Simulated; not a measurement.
# Nudged elastic band run: W8C8N

input.yaml

```yaml
crystal:
  lattice:
    - [5.75134, 0.0, 0.0]
    - [0.0, 5.63428, 0.0]
    - [0.0, 0.0, 15.150672]
  atoms:
    - { symbol: W, position: [0.0, 0.0, 0.0660037] }
    - { symbol: C, position: [0.00568689, 0.24999395, 0.17324072] }
    - { symbol: W, position: [0.2536116, -0.00174325, 0.23167255] }
    - { symbol: C, position: [0.29757159, 0.24988896, 0.3391889] }
    - { symbol: W, position: [0.0, 0.5, 0.0660037] }
    - { symbol: C, position: [-0.00045495, 0.75000532, 0.1738766] }
    - { symbol: W, position: [0.25359354, 0.50169715, 0.23165852] }
    - { symbol: C, position: [0.31253062, 0.74994311, 0.33701768] }
    - { symbol: W, position: [0.5, 0.0, 0.0660037] }
    - { symbol: C, position: [0.49877482, 0.24999655, 0.1708952] }
    - { symbol: W, position: [0.74858225, -0.00351439, 0.22643168] }
    - { symbol: C, position: [0.72669532, 0.24995727, 0.33467718] }
    - { symbol: W, position: [0.5, 0.5, 0.0660037] }
    - { symbol: C, position: [0.49006393, 0.74997831, 0.16512281] }
    - { symbol: W, position: [0.74858384, 0.50351782, 0.22643648] }
    - { symbol: C, position: [0.53412734, 0.74988684, 0.30965374] }
    - { symbol: "N", position: [0.512592, 0.24989112, 0.35370944] }
basis:
  ecutwfc: 420.0
kpoints:
  mp_grid: { grid: [4, 4, 1] }
hamiltonian:
  xc: pbe
  pseudopotentials: { kind: paw, paw: { folder: soft_1 } }
scf:
  occupations: { method: gaussian, width: 0.1 }
  lower_state_search: "off"
neb:
  images: 3
  f_tol: 0.05
  initial_path: idpp
  max_iterations: 80
  optimiser: lbfgs
  constraints: [{ sites: [0, 4, 8, 12] }]
  final_atoms:
    - { symbol: W, position: [0.0, 0.0, 0.06600367] }
    - { symbol: C, position: [5.605e-05, 0.24998852, 0.16781412] }
    - { symbol: W, position: [0.24998117, 0.00198812, 0.22978172] }
    - { symbol: C, position: [5.577e-05, 0.25001792, 0.27736439] }
    - { symbol: W, position: [0.0, 0.5, 0.06600367] }
    - { symbol: C, position: [7.168e-05, 0.75000302, 0.16989792] }
    - { symbol: W, position: [0.24995379, 0.49799041, 0.22978082] }
    - { symbol: C, position: [0.28532097, 0.74995588, 0.33826088] }
    - { symbol: W, position: [0.5, 0.0, 0.06600367] }
    - { symbol: C, position: [0.5000531, 0.24999803, 0.16980345] }
    - { symbol: W, position: [0.75014898, 0.00201567, 0.22977558] }
    - { symbol: C, position: [0.50005541, 0.24997329, 0.27957103] }
    - { symbol: W, position: [0.5, 0.5, 0.06600367] }
    - { symbol: C, position: [0.50003859, 0.75002721, 0.1684461] }
    - { symbol: W, position: [0.75012345, 0.49800595, 0.22978234] }
    - { symbol: C, position: [0.71479372, 0.75000878, 0.3382525] }
    - { symbol: "N", position: [0.50006286, -0.25003303, 0.35519321] }
  order_check: true
```

Launched with:

```bash
$ dft run input.yaml --threads 4 --pin off --max-ram 10240MiB --backend cpu --events-out ev --progress --plain --runs-dir out
```

Output, in part (warnings, iteration lines):

```
NEB end point (image 0): max|allowed force component| = 2.570e-2 eV/Å (the criterion of neb.relax_end_points is 1.000e-2)
NEB end point (image 4): max|allowed force component| = 1.960e-2 eV/Å (the criterion of neb.relax_end_points is 1.000e-2)
NEB iter   1: max|band force component| = 6.549e0 eV/Å  barrier→ = 9.1120 eV  barrier← = 8.8863 eV  Δτ_max = 0.1032 Å  (56 SCF iters)
NEB iter   2: max|band force component| = 5.916e0 eV/Å  barrier→ = 8.0879 eV  barrier← = 7.8622 eV  Δτ_max = 0.2000 Å  (26 SCF iters)
NEB iter   3: max|band force component| = 5.012e0 eV/Å  barrier→ = 6.1446 eV  barrier← = 5.9189 eV  Δτ_max = 0.1067 Å  (26 SCF iters)
NEB iter   4: max|band force component| = 2.479e0 eV/Å  barrier→ = 5.4771 eV  barrier← = 5.2514 eV  Δτ_max = 0.0449 Å  (24 SCF iters)
NEB iter   5: max|band force component| = 2.767e0 eV/Å  barrier→ = 5.2504 eV  barrier← = 5.0247 eV  Δτ_max = 0.0433 Å  (22 SCF iters)
NEB iter   6: max|band force component| = 2.241e0 eV/Å  barrier→ = 4.8967 eV  barrier← = 4.6710 eV  Δτ_max = 0.1556 Å  (21 SCF iters)
NEB iter   7: max|band force component| = 3.746e0 eV/Å  barrier→ = 4.1051 eV  barrier← = 3.8794 eV  Δτ_max = 0.0550 Å  (22 SCF iters)
NEB iter   8: max|band force component| = 2.322e0 eV/Å  barrier→ = 3.6001 eV  barrier← = 3.3744 eV  Δτ_max = 0.0850 Å  (22 SCF iters)
[... lines left out ...]
NEB iter  80: max|band force component| = 2.151e0 eV/Å  barrier→ = 1.3176 eV  barrier← = 1.0918 eV  CI = image 1  Δτ_max = 0.0263 Å  (16 SCF iters)
Error: NEB band did not converge after 80 iterations: max|band force component| = 2.15e0 eV/Å (threshold 5.0e-2); raise `neb.max_iterations` in a new run, which can start from the last band evaluated (`neb.initial_path`, with `crystal.atoms` and `neb.final_atoms` set to its first and last images), …
```

The run ended unconverged. The band didn't meet its force threshold, so its energies are provisional: the largest band force was still 2.15 eV/Å, and over the last iterations the top moved between 1.32 and 1.74 eV. Neighbouring images lie up to 1.8 Å apart, so the band is torn or far too coarse. Inner images lie below an end point, which means an intermediate or an end that isn't the lowest structure nearby. Limits of this set-up: coarse k mesh, thin slab, slab without dipole correction, a typed lattice constant that wasn't relaxed here.

Final band (atoms are numbered from 1 in the order of the input):

| image | path coordinate (Å) | energy (eV) | W3–C16 (Å) | C4–N17 (Å) | W7–C16 (Å) |
| --- | --- | --- | --- | --- | --- |
| 0 | 0.00 | 0.00 | 2.44 | 1.26 | 2.44 |
| 1 | 1.44 | 1.32 | 2.37 | 2.89 | 2.40 |
| 2 | 3.04 | 0.13 | 2.33 | 3.04 | 3.07 |
| 3 | 4.76 | 1.04 | 2.91 | 3.11 | 3.04 |
| 4 | 6.61 | 0.23 | 3.44 | 4.19 | 3.44 |

Time of the run: 53 min on 4 threads of Arm Neoverse V1 (shared host), peak memory 2.3 GiB.
